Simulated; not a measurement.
Molecular dynamics of Mg7Si8O24, charge -2

Input:

```yaml
accuracy: low
crystal:
  lattice:
    - [3.623864, 4.404394, 4.87529]
    - [3.623864, -4.404394, 4.87529]
    - [9.383151, 0.0, 0.0]
  atoms:
    - { symbol: Mg, position: [0.72191691, 0.56739863, 0.34021271] }
    - { symbol: Mg, position: [0.3462734, 0.8736757, 0.38596907] }
    - { symbol: Mg, position: [0.1506669, 0.58741536, 0.13977365] }
    - { symbol: Si, position: [0.00692028, 0.21005831, 0.18809518] }
    - { symbol: Si, position: [0.05557364, 0.24080404, 0.55218954] }
    - { symbol: Si, position: [0.49392149, 0.29757273, 0.29851616] }
    - { symbol: Si, position: [0.43828472, 0.25628486, 0.96439123] }
    - { symbol: O, position: [0.25008917, 0.18969359, 0.1673877] }
    - { symbol: O, position: [0.10514464, 0.99355627, 0.57773175] }
    - { symbol: O, position: [0.22964698, 0.37796734, 0.35150623] }
    - { symbol: O, position: [0.40901812, 0.51489783, 0.90379423] }
    - { symbol: O, position: [0.65228738, 0.20181529, 0.95624891] }
    - { symbol: O, position: [0.53454818, 0.06034218, 0.3478658] }
    - { symbol: O, position: [0.84002284, 0.30602603, 0.52856512] }
    - { symbol: O, position: [0.92341774, 0.43439629, 0.18279997] }
    - { symbol: O, position: [0.99666388, 0.18587477, 0.03581591] }
    - { symbol: O, position: [0.0779978, 0.2666387, 0.69730672] }
    - { symbol: O, position: [0.53624047, 0.32495433, 0.44942466] }
    - { symbol: O, position: [0.40223164, 0.21151148, 0.82627933] }
    - { symbol: Mg, position: [0.20966675, 0.03456551, 0.88081873] }
    - { symbol: Mg, position: [0.27836772, 0.45909171, 0.62090828] }
    - { symbol: Mg, position: [0.84879717, 0.36713828, 0.88082425] }
    - { symbol: Mg, position: [0.67128735, 0.08888018, 0.60819789] }
    - { symbol: Si, position: [0.51795898, 0.69795481, 0.69938571] }
    - { symbol: Si, position: [0.55734722, 0.73967126, 0.06000332] }
    - { symbol: Si, position: [0.99344185, 0.8050629, 0.81115106] }
    - { symbol: Si, position: [0.94475064, 0.77148706, 0.42637961] }
    - { symbol: O, position: [0.77632171, 0.64846479, 0.65491957] }
    - { symbol: O, position: [0.59055135, 0.47601686, 0.09314745] }
    - { symbol: O, position: [0.73974033, 0.86349374, 0.85688439] }
    - { symbol: O, position: [0.8925905, 0.02424913, 0.39549609] }
    - { symbol: O, position: [0.1610829, 0.69878487, 0.44090707] }
    - { symbol: O, position: [0.03280939, 0.5938515, 0.7903682] }
    - { symbol: O, position: [0.3357595, 0.7964493, 0.06177876] }
    - { symbol: O, position: [0.45920598, 0.91852149, 0.70921475] }
    - { symbol: O, position: [0.49402308, 0.66324542, 0.54978902] }
    - { symbol: O, position: [0.55769713, 0.74096462, 0.22541171] }
    - { symbol: O, position: [0.07019541, 0.81263879, 0.93323578] }
    - { symbol: O, position: [0.91026671, 0.73867677, 0.2917182] }
total_charge: -2
basis:
  ecutwfc: 420.0
kpoints:
  mp_grid: { grid: [2, 2, 1] }
hamiltonian:
  xc: pbesol
scf:
  occupations: { method: fermi_dirac, width: 0.05 }
  lower_state_search: "off"
md:
  timestep: 1
  n_steps: 280
  ensemble: nvt_langevin
  temperature: 1120.0
  initial_velocities: maxwell_boltzmann
  seed: 270319
  friction: 0.005
```

Run as:

```bash
$ dft run input.yaml --threads 2 --pin off --max-ram 5120MiB --backend cpu --events-out ev --progress --plain --runs-dir out
```

It goes on from the last frame of an earlier run, with new velocities.

Output, in part (step lines):

```
md step     0: t =     0.00 fs  T =  1091.3 K  F+E_penalty+E_count = -31845.09769833 eV  E_kin = 5.501306 eV  (11 SCF iters)
md step     1: t =     1.00 fs  T =  1048.7 K  F+E_penalty+E_count = -31844.97284869 eV  E_kin = 5.286619 eV  (8 SCF iters)
md step     2: t =     2.00 fs  T =  1034.7 K  F+E_penalty+E_count = -31844.76837710 eV  E_kin = 5.216213 eV  (8 SCF iters)
md step     3: t =     3.00 fs  T =   991.9 K  F+E_penalty+E_count = -31844.50469619 eV  E_kin = 5.000070 eV  (8 SCF iters)
md step     4: t =     4.00 fs  T =   938.2 K  F+E_penalty+E_count = -31844.20907914 eV  E_kin = 4.729376 eV  (8 SCF iters)
md step     5: t =     5.00 fs  T =   908.8 K  F+E_penalty+E_count = -31843.90884408 eV  E_kin = 4.581389 eV  (6 SCF iters)
md step     6: t =     6.00 fs  T =   848.1 K  F+E_penalty+E_count = -31843.63021485 eV  E_kin = 4.275570 eV  (6 SCF iters)
md step     7: t =     7.00 fs  T =   798.1 K  F+E_penalty+E_count = -31843.40676994 eV  E_kin = 4.023315 eV  (6 SCF iters)
[... lines left out ...]
```

The steps, from the saved trajectory:

```csv
time (fs),T (K),potential energy less start (eV)
0,1091,0.000
9,776,1.927
18,894,1.576
27,945,1.476
36,849,1.611
45,1005,0.503
54,874,1.460
63,1081,0.703
72,812,1.781
81,1042,0.724
90,1200,-0.245
99,942,1.190
108,740,2.403
117,845,2.454
126,1054,1.098
135,960,1.433
144,938,1.944
153,1100,1.455
162,1005,1.636
171,1243,0.827
180,988,1.694
189,1034,1.299
198,1177,1.168
207,958,2.048
216,971,2.113
225,1004,1.666
234,1090,0.903
243,955,1.517
252,1041,1.136
261,837,2.042
270,1023,1.330
279,1027,1.618
```

The run went to its last step. A run of 0.28 ps of so small a system gives no equilibrium averages. Limits of this set-up: coarse k mesh, no spin, though dangling bonds at a vacancy may carry it, a small cell, in which the defect meets its images, a typed lattice constant that wasn't relaxed here, low accuracy level, charged cell in a uniform background, uncorrected.

Mean squared displacements from the first frame to the last, about the centre of mass: Mg 0.06 Å², Si 0.03 Å², O 0.07 Å².

Last frame:

```xyz
39
Lattice="3.6239 4.4044 4.8753 3.6239 -4.4044 4.8753 9.3832 0.0000 0.0000" Properties=species:S:1:pos:R:3
Mg 8.116 0.542 6.114
Mg 7.981 -2.510 6.170
Mg 4.022 -1.893 3.628
Si 2.599 -0.990 1.041
Si 6.260 -0.925 1.275
Si 5.784 0.790 3.690
Si 11.518 0.562 3.508
O 3.008 0.214 2.154
O 9.629 -3.992 5.247
O 5.604 -0.523 2.658
O 11.714 -0.845 4.346
O 12.227 1.868 4.129
O 5.481 2.144 2.971
O 9.295 2.289 5.421
O 7.071 2.244 6.565
O 4.734 3.561 5.339
O 7.893 -0.981 1.538
O 7.341 0.641 4.010
O 9.921 0.535 3.191
Mg 9.199 0.672 1.107
Mg 8.512 -1.056 3.515
Mg 12.781 2.138 5.873
Mg 8.835 2.300 3.636
Si 10.896 -1.013 5.933
Si 5.250 -0.913 6.057
Si 13.935 0.759 8.591
Si 10.139 0.517 8.309
O 10.897 0.310 6.889
O 4.847 0.416 5.046
O 13.653 -0.610 7.509
O 7.098 3.753 4.404
O 7.383 -2.684 4.299
O 9.745 -2.486 2.895
O 4.791 -2.358 5.598
O 11.766 -2.207 6.700
O 9.296 -1.072 5.370
O 6.785 -0.857 6.346
O 11.802 -3.410 4.096
O 8.588 0.825 7.840
```

Time of the run: 32 min on 2 threads of Arm Neoverse V2, with other jobs on the host, peak memory 1.2 GiB.
